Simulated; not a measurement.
**Y3Rh: a listed cell, distorted in several ways**

Aim: see how energy, forces, stress and gap of Y3Rh answer to random distortions, further strains and shifts. Nothing is relaxed unless a step says so.

Method: DFT PBE, scalar-relativistic, plane waves, PAW.

## Step 1: The starting structure

The structure is orthorhombic, space group Pnma (No. 62). The conventional cell has a = 7.155 Å, b = 9.594 Å, c = 6.360 Å, α = 90.00°, β = 90.00°, γ = 90.00°. Y (site symmetry m) has 2 Rh at 2.75 to 2.87 Å as nearest neighbours. Around Y (site symmetry 1) lie 2 Rh at 2.84 to 2.88 Å. Rh (site symmetry m) is surrounded by 6 Y at 2.75 to 2.88 Å.

As a file:

```cif
data_structure
_symmetry_space_group_name_H-M 'Pnma'
_symmetry_Int_Tables_number 62
_cell_length_a 7.1552
_cell_length_b 9.5939
_cell_length_c 6.3600
_cell_angle_alpha 90.000
_cell_angle_beta 90.000
_cell_angle_gamma 90.000
_cell_volume 436.59
loop_
_atom_site_label
_atom_site_type_symbol
_atom_site_symmetry_multiplicity
_atom_site_Wyckoff_symbol
_atom_site_fract_x
_atom_site_fract_y
_atom_site_fract_z
_atom_site_occupancy
Y1 Y 4 c 0.03901 0.25000 0.64020 1
Y2 Y 8 d 0.17252 0.06489 0.17511 1
Rh1 Rh 4 c 0.38120 0.25000 0.44420 1
```

The structure comes from the Materials Project (structure only).

## Step 2: A distortion of lower symmetry

Against the listed cell: strain xx, yy, zz, yz, xz, xy = +2.3, -3.2, +3.4, +0.0, +0.0, +2.6 %; atoms moved by 0.03 Å root mean square, at most 0.04 Å.

input.yaml reads:

```yaml
crystal:
  lattice:
    - [7.3167915059, 0.1875366524, 0.0]
    - [0.251456872, 9.2874027079, 0.0]
    - [0.0, 0.0, 6.5731837488]
  atoms:
    - { symbol: "Y", position: [0.039640023, 0.248537039, 0.6377968076] }
    - { symbol: "Y", position: [0.9609753806, 0.7522963822, 0.3618262389] }
    - { symbol: "Y", position: [0.4609753806, 0.7522963822, 0.1381737611] }
    - { symbol: "Y", position: [0.539640023, 0.248537039, 0.8622031924] }
    - { symbol: "Y", position: [0.1715920282, 0.0643088904, 0.1799848298] }
    - { symbol: "Y", position: [0.8310848186, 0.9347945188, 0.8263737444] }
    - { symbol: "Y", position: [0.3310848186, 0.9347945188, 0.6736262556] }
    - { symbol: "Y", position: [0.8234652968, 0.5661446273, 0.8291133148] }
    - { symbol: "Y", position: [0.6715920282, 0.0643088904, 0.3200151702] }
    - { symbol: "Y", position: [0.1710754409, 0.4371918075, 0.1723286655] }
    - { symbol: "Y", position: [0.6710754409, 0.4371918075, 0.3276713345] }
    - { symbol: "Y", position: [0.3234652968, 0.5661446273, 0.6708866852] }
    - { symbol: Rh, position: [0.3839225907, 0.2500653037, 0.4415316701] }
    - { symbol: Rh, position: [0.6182444213, 0.7466614312, 0.5571748875] }
    - { symbol: Rh, position: [0.1182444213, 0.7466614312, 0.9428251125] }
    - { symbol: Rh, position: [0.8839225907, 0.2500653037, 0.0584683299] }
basis:
  ecutwfc: 420
kpoints:
  mp_grid: { grid: [4, 4, 6] }
hamiltonian:
  xc: pbe
scf:
  occupations: { method: gaussian, width: 0.1 }
output:
  forces: true
  stress: true
  eigenvalues: true
```

Launch:

```bash
$ dft run input.yaml --threads 4 --pin off --max-ram 7168MiB --backend cpu --events-out ev --progress --plain --runs-dir out
```

The log of the run, shortened:

```text
Warning: RAYON_NUM_THREADS=4 ignored (pool sized by the plan → 4); use --threads N
[...]
Pseudopotentials: kind: paw
Pseudopotential: Y, paw, valence charge 11, recommended cutoff 420 eV (normal), Y.paw
Pseudopotential: Rh, paw, valence charge 17, recommended cutoff 420 eV (normal), Rh.paw
Functional definition: PBE
[...]
Crystal: 16 atoms, lattice volume = 446.364 Å³
Basis set: ecut = 420 eV, 8705 PW (Γ), exchange–correlation on 100×128×90 points (8 copies of the dense FFT grid, shifted against one another)
Bands: 120, of which v1, the nominal top of the filled ones, is band 100 counted from 1 (99 counted from 0)
Symmetry: 2 space group operations
Space group: Pc (ITA 7), of the structure as read, at distance tolerance 7.6e-5 Å
k-points: 40 of 96 (time reversal used)
[...]
SCF iter   1: F=—  HF=-71803.399712 eV  |F-HF|=—  |Δ(HF+E_count)|=         —  Δρ=2.67e-3  dr2=4.83e-2  ethr=1.77e-3  ⟨swp⟩=6.5  Hψ=17023  notcnv=0
[...]
SCF iter   8: F=-71803.416856 eV  HF=-71803.416856 eV  |F-HF|=7.96e-9  |Δ(HF+E_count)|=   5.44e-9  Δρ=1.52e-6  dr2=1.31e-8  ethr=5.00e-11  ⟨swp⟩=8.0  Hψ=15893  notcnv=0
[...]
SCF converged after 8 iterations
Free energy (F): -71803.416856 eV
[...]
E sigma→0 (E₀):  -71803.363947 eV
Entropy (-TS):   -0.105818 eV (-6.614 meV/atom)
Fermi energy:    11.044503 eV
[...]
--- Forces (eV/Å), atoms counted from 1 ---
  atom   1  Y     -0.01614590     0.10964857     0.00963217
  atom   2  Y     -0.01860870    -0.09594032     0.01966653
  atom   3  Y     -0.01860870    -0.09594032    -0.01966653
  atom   4  Y     -0.01614590     0.10964857    -0.00963217
  atom   5  Y      0.08664776     0.01303885    -0.14305537
  atom   6  Y     -0.08788347     0.06989690    -0.06076718
  atom   7  Y     -0.08788347     0.06989690     0.06076718
  atom   8  Y     -0.01461064    -0.18483708    -0.02045588
[...]
--- Stress (GPa, compression-positive) ---
       -1.754003      -1.594827       0.000000
       -1.594828       0.444145       0.000000
        0.000000       0.000000      -2.673312
  P = ⅓ Tr σ = -1.3277 GPa (-13.277 kbar)
--- Band table (eV; the first three rows and the last of 40) ---
[...]
```

It took 33 s on 4 threads of Intel Xeon Platinum 8488C (Sapphire Rapids), shared host; peak memory 2.3 GiB.

Sizes of the forces (eV/Å): Y1 0.11, Y2 0.10, Y3 0.10, Y4 0.11, Y5 0.17, Y6 0.13, Y7 0.13, Y8 0.19, Y9 0.17, Y10 0.13, Y11 0.13, Y12 0.19, Rh13 0.32, Rh14 0.30, Rh15 0.30, Rh16 0.32.

## Step 3: A distortion of lower symmetry

The change: strain xx, yy, zz, yz, xz, xy = -4.9, +3.2, -6.7, +0.0, +4.5, +0.0 %; atoms moved by 0.25 Å root mean square, at most 0.36 Å.

input.yaml reads:

```yaml
crystal:
  lattice:
    - [6.8059848819, 0.0, 0.3216958371]
    - [0.0, 9.8994953609, 0.0]
    - [0.2859454499, 0.0, 5.9306968861]
  atoms:
    - { symbol: "Y", position: [0.0202633692, 0.2657401015, 0.6831481369] }
    - { symbol: "Y", position: [0.9797366308, 0.7657401015, 0.3168518631] }
    - { symbol: "Y", position: [0.4590399029, 0.7344795987, 0.1161625689] }
    - { symbol: "Y", position: [0.5409600971, 0.2344795987, 0.8838374311] }
    - { symbol: "Y", position: [0.1595382992, 0.0567758336, 0.182351368] }
    - { symbol: "Y", position: [0.8445886656, 0.9486456087, 0.8444030032] }
    - { symbol: "Y", position: [0.3120957612, 0.9225159391, 0.6593449523] }
    - { symbol: "Y", position: [0.8404617008, 0.5567758336, 0.817648632] }
    - { symbol: "Y", position: [0.6368859878, 0.0867869669, 0.3492819916] }
    - { symbol: "Y", position: [0.1554113344, 0.4486456087, 0.1555969968] }
    - { symbol: "Y", position: [0.6879042388, 0.4225159391, 0.3406550477] }
    - { symbol: "Y", position: [0.3631140122, 0.5867869669, 0.6507180084] }
    - { symbol: Rh, position: [0.3757482189, 0.2466972642, 0.4382356048] }
    - { symbol: Rh, position: [0.6242517811, 0.7466972642, 0.5617643952] }
    - { symbol: Rh, position: [0.1055498547, 0.7383586873, 0.899899232] }
    - { symbol: Rh, position: [0.8944501453, 0.2383586873, 0.100100768] }
basis:
  ecutwfc: 420
kpoints:
  mp_grid: { grid: [6, 4, 6] }
hamiltonian:
  xc: pbe
scf:
  occupations: { method: gaussian, width: 0.1 }
output:
  forces: true
  stress: true
  eigenvalues: true
```

Launch:

```bash
$ dft run input.yaml --threads 4 --pin off --max-ram 7168MiB --backend cpu --events-out ev --progress --plain --runs-dir out
```

The log of the run, shortened:

```text
Warning: RAYON_NUM_THREADS=4 ignored (pool sized by the plan → 4); use --threads N
[...]
Pseudopotentials: kind: paw
Pseudopotential: Y, paw, valence charge 11, recommended cutoff 420 eV (normal), Y.paw
Pseudopotential: Rh, paw, valence charge 17, recommended cutoff 420 eV (normal), Rh.paw
Functional definition: PBE
[...]
Crystal: 16 atoms, lattice volume = 398.675 Å³
Basis set: ecut = 420 eV, 7765 PW (Γ), exchange–correlation on 96×144×80 points (8 copies of the dense FFT grid, shifted against one another)
Bands: 120, of which v1, the nominal top of the filled ones, is band 100 counted from 1 (99 counted from 0)
Symmetry: 2 space group operations
Space group: P21 (ITA 4), of the structure as read, at distance tolerance 7.4e-5 Å
k-points: 60 of 144 (time reversal used)
[...]
SCF converged after 7 iterations
Free energy (F): -71799.986517 eV
[...]
E sigma→0 (E₀):  -71799.939896 eV
Entropy (-TS):   -0.093241 eV (-5.828 meV/atom)
Fermi energy:    12.553982 eV
[...]
--- Forces (eV/Å), atoms counted from 1 ---
  atom   1  Y      0.78263475    -0.59872279    -1.70386421
  atom   2  Y     -0.78263475    -0.59872279     1.70386421
  atom   3  Y      0.83874150     0.87354560     0.42832589
  atom   4  Y     -0.83874150     0.87354560    -0.42832589
  atom   5  Y      0.87368560     0.21808756     0.55101646
  atom   6  Y     -1.32314378    -0.25861686    -0.86420604
  atom   7  Y      0.68753105     1.04065360    -0.04773430
  atom   8  Y     -0.87368560     0.21808756    -0.55101646
[...]
--- Stress (GPa, compression-positive) ---
       11.761159      -0.000000      -3.164740
       -0.000000       7.075813       0.000000
       -3.164739       0.000000       8.880363
  P = ⅓ Tr σ = 9.2391 GPa (92.391 kbar)
--- Band table (eV; the first three rows and the last of 60) ---
[...]
```

Run time: 47 s. Hardware: 4 threads of Intel Xeon Platinum 8488C (Sapphire Rapids), shared host; peak memory 2.4 GiB.

## Step 4: Random moves and strain, cell strained

What differs from the listed cell: strain xx, yy, zz, yz, xz, xy = +0.8, +6.0, +4.5, -1.2, +0.0, -0.2 %; atoms moved by 0.25 Å root mean square, at most 0.40 Å.

input.yaml reads:

```yaml
crystal:
  lattice:
    - [7.209965019, -0.016957721, -0.0024327532]
    - [-0.0227376111, 10.1713873011, -0.1167581127]
    - [-0.0021623989, -0.0774011594, 6.64708691]
  atoms:
    - { symbol: "Y", position: [0.0941740118, 0.2461767488, 0.6283454579] }
    - { symbol: "Y", position: [0.9535118773, 0.7542485202, 0.391176565] }
    - { symbol: "Y", position: [0.4611357496, 0.7446643339, 0.1421363456] }
    - { symbol: "Y", position: [0.5368559086, 0.2331580988, 0.8521844061] }
    - { symbol: "Y", position: [0.1635969409, 0.0590611891, 0.1660690378] }
    - { symbol: "Y", position: [0.8252796127, 0.9518311161, 0.8031259146] }
    - { symbol: "Y", position: [0.3448487164, 0.9129919699, 0.7082357266] }
    - { symbol: "Y", position: [0.816821377, 0.5328112547, 0.849927826] }
    - { symbol: "Y", position: [0.6386988133, 0.0869527868, 0.3208602007] }
    - { symbol: "Y", position: [0.1672153104, 0.4465871747, 0.1707954553] }
    - { symbol: "Y", position: [0.6867900045, 0.4511046149, 0.3626102226] }
    - { symbol: "Y", position: [0.3006092928, 0.5680825195, 0.676841056] }
    - { symbol: Rh, position: [0.3797039322, 0.2601157725, 0.4067232406] }
    - { symbol: Rh, position: [0.6179564963, 0.7585429027, 0.5045235682] }
    - { symbol: Rh, position: [0.1422452732, 0.7474150319, 0.9436163417] }
    - { symbol: Rh, position: [0.870556683, 0.2462590925, 0.0728270632] }
basis:
  ecutwfc: 420
kpoints:
  mp_grid: { grid: [4, 4, 6] }
hamiltonian:
  xc: pbe
scf:
  occupations: { method: gaussian, width: 0.1 }
output:
  forces: true
  stress: true
  eigenvalues: true
  populations: true
```

Launch:

```bash
$ dft run input.yaml --threads 4 --pin off --max-ram 7168MiB --backend cpu --events-out ev --progress --plain --runs-dir out
```

The log of the run, shortened:

```text
Warning: RAYON_NUM_THREADS=4 ignored (pool sized by the plan → 4); use --threads N
[...]
Pseudopotentials: kind: paw
Pseudopotential: Y, paw, valence charge 11, recommended cutoff 420 eV (normal), Y.paw
Pseudopotential: Rh, paw, valence charge 17, recommended cutoff 420 eV (normal), Rh.paw
Functional definition: PBE
[...]
Crystal: 16 atoms, lattice volume = 487.399 Å³
Basis set: ecut = 420 eV, 9511 PW (Γ), exchange–correlation on 100×144×90 points (8 copies of the dense FFT grid, shifted against one another)
Bands: 120, of which v1, the nominal top of the filled ones, is band 100 counted from 1 (99 counted from 0)
Symmetry: 1 space group operations
Space group: P1 (ITA 1), of the structure as read, at distance tolerance 7.9e-5 Å
k-points: 52 of 96 (time reversal used)
[...]
  atom   4  Y      0.06040590     0.59071589     0.18149925
  atom   5  Y     -0.18481039     0.42035647     0.06786576
  atom   6  Y      0.28658872    -0.45533929     0.32884150
  atom   7  Y     -0.29568644     0.38976028    -0.59740554
  atom   8  Y      0.26981826     0.59633852    -0.04363548
[...]
--- Stress (GPa, compression-positive) ---
       -2.189427      -0.101327      -0.268707
       -0.101327      -5.511889       0.138808
       -0.268707       0.138808      -3.841763
  P = ⅓ Tr σ = -3.8477 GPa (-38.477 kbar)
--- Band table (eV; the first three rows and the last of 52) ---
[...]
--- Löwdin populations: 16 sites ---
  site symbol       q [e]
     0      Y     10.7987
     1      Y     10.8094
     2      Y     10.8522
     3      Y     10.7979
     4      Y     10.7960
     5      Y     10.8027
     6      Y     10.8922
     7      Y     10.8094
     8      Y     10.7953
     9      Y     10.8306
    10      Y     10.8169
    11      Y     10.8186
    12     Rh     17.2757
    13     Rh     17.2666
    14     Rh     17.2754
    15     Rh     17.3014
  spilling = 0.005305 (of n_electrons = 200.000000)
```

It took 78 s on 4 threads of Intel Xeon Platinum 8488C (Sapphire Rapids), shared host; peak memory 2.7 GiB.

By site:

```tsv
atom	Löwdin electrons
Y1	10.80
Y2	10.81
Y3	10.85
Y4	10.80
Y5	10.80
Y6	10.80
Y7	10.89
Y8	10.81
Y9	10.80
Y10	10.83
Y11	10.82
Y12	10.82
Rh13	17.28
Rh14	17.27
Rh15	17.28
Rh16	17.30
```

The Löwdin counts miss 1.06 of the 200 electrons, which the atomic orbitals do not span, so they are no charges.

## Step 5: Changed: preconditioner none

Edit input.yaml of step 4 so:

```diff
@@ -30,6 +30,6 @@
   occupations: { method: gaussian, width: 0.1 }
+  mixing: { preconditioner: none }
 output:
   forces: true
+  eigenvalues: true
   stress: true
-  eigenvalues: true
-  populations: true
```

Launch:

```bash
$ dft run input.yaml --threads 4 --pin off --max-ram 7168MiB --backend cpu --events-out ev --progress --plain --runs-dir out
```

The log of the run, shortened:

```text
Warning: RAYON_NUM_THREADS=4 ignored (pool sized by the plan → 4); use --threads N
[...]
Pseudopotentials: kind: paw
Pseudopotential: Y, paw, valence charge 11, recommended cutoff 420 eV (normal), Y.paw
Pseudopotential: Rh, paw, valence charge 17, recommended cutoff 420 eV (normal), Rh.paw
Functional definition: PBE
[...]
Crystal: 16 atoms, lattice volume = 487.399 Å³
Basis set: ecut = 420 eV, 9511 PW (Γ), exchange–correlation on 100×144×90 points (8 copies of the dense FFT grid, shifted against one another)
Bands: 120, of which v1, the nominal top of the filled ones, is band 100 counted from 1 (99 counted from 0)
Symmetry: 1 space group operations
Space group: P1 (ITA 1), of the structure as read, at distance tolerance 7.9e-5 Å
k-points: 52 of 96 (time reversal used)
[...]
SCF converged after 19 iterations
Free energy (F): -71801.074202 eV
[...]
E sigma→0 (E₀):  -71801.016151 eV
Entropy (-TS):   -0.116103 eV (-7.256 meV/atom)
Fermi energy:    9.885387 eV
[...]
--- Forces (eV/Å), atoms counted from 1 ---
  atom   1  Y     -1.51218394    -0.17149432     0.56598447
  atom   2  Y      0.56359080    -0.17768262    -0.70771983
  atom   3  Y      0.19536999     0.08306800    -0.13074339
  atom   4  Y      0.06037613     0.59069453     0.18149937
  atom   5  Y     -0.18481469     0.42033589     0.06785721
  atom   6  Y      0.28659802    -0.45538135     0.32883564
  atom   7  Y     -0.29570108     0.38976450    -0.59738894
  atom   8  Y      0.26981456     0.59639942    -0.04365065
[...]
--- Stress (GPa, compression-positive) ---
       -2.189429      -0.101322      -0.268698
       -0.101322      -5.511897       0.138817
       -0.268698       0.138817      -3.841759
  P = ⅓ Tr σ = -3.8477 GPa (-38.477 kbar)
--- Band table (eV; the first three rows and the last of 52) ---
[...]
```

Wall time 2 min (4 threads of Intel Xeon Platinum 8488C (Sapphire Rapids), shared host); peak memory 2.6 GiB.

```tsv
run	ending	energy change	pressure (GPa)	gap (eV)	force (eV/Å)	cycles	time
step 4	converged	0	-3.8	0.00	1.62	8	78 s
variant	converged	0.0 meV/atom	-3.8	0.00	1.62	19	2 min
```

Same state: the changed mixing leaves the energy within 0.5 meV/atom. Cost: 19 SCF cycles against 8, 2 min against 78 s.

## Step 6: Results

```
step                                    case  energy (meV/atom)  pressure (GPa)  largest force (eV/Å)  gap on the mesh (eV)
                    listed cell, run earlier                  0             0.0                  0.10                  0.00
   2          a distortion of lower symmetry             +21.0*            -1.3                  0.32                  0.00
   3          a distortion of lower symmetry             +235.0             9.2                  2.90                  0.00
   4  random moves and strain, cell strained            +167.7*            -3.8                  1.62                  0.00
```

Energies are counted from the listed cell, with the smearing taken to zero; a star marks another k mesh, which can shift energies by itself, so starred rows don't rank against the others. A gap of 0.00 means none on the mesh at this level.

In words: At the listed geometry the pressure is 0.0 GPa and the largest force 0.10 eV/Å: not this functional's equilibrium. The comparable points lie above the listed cell. The costliest is step 3, at 235 meV/atom. Among the distorted cells of the listed formula and level the largest force, 2.90 eV/Å, comes in step 3, shared by 2 atoms. The distorted cells of the listed formula and level show no gap on the mesh.
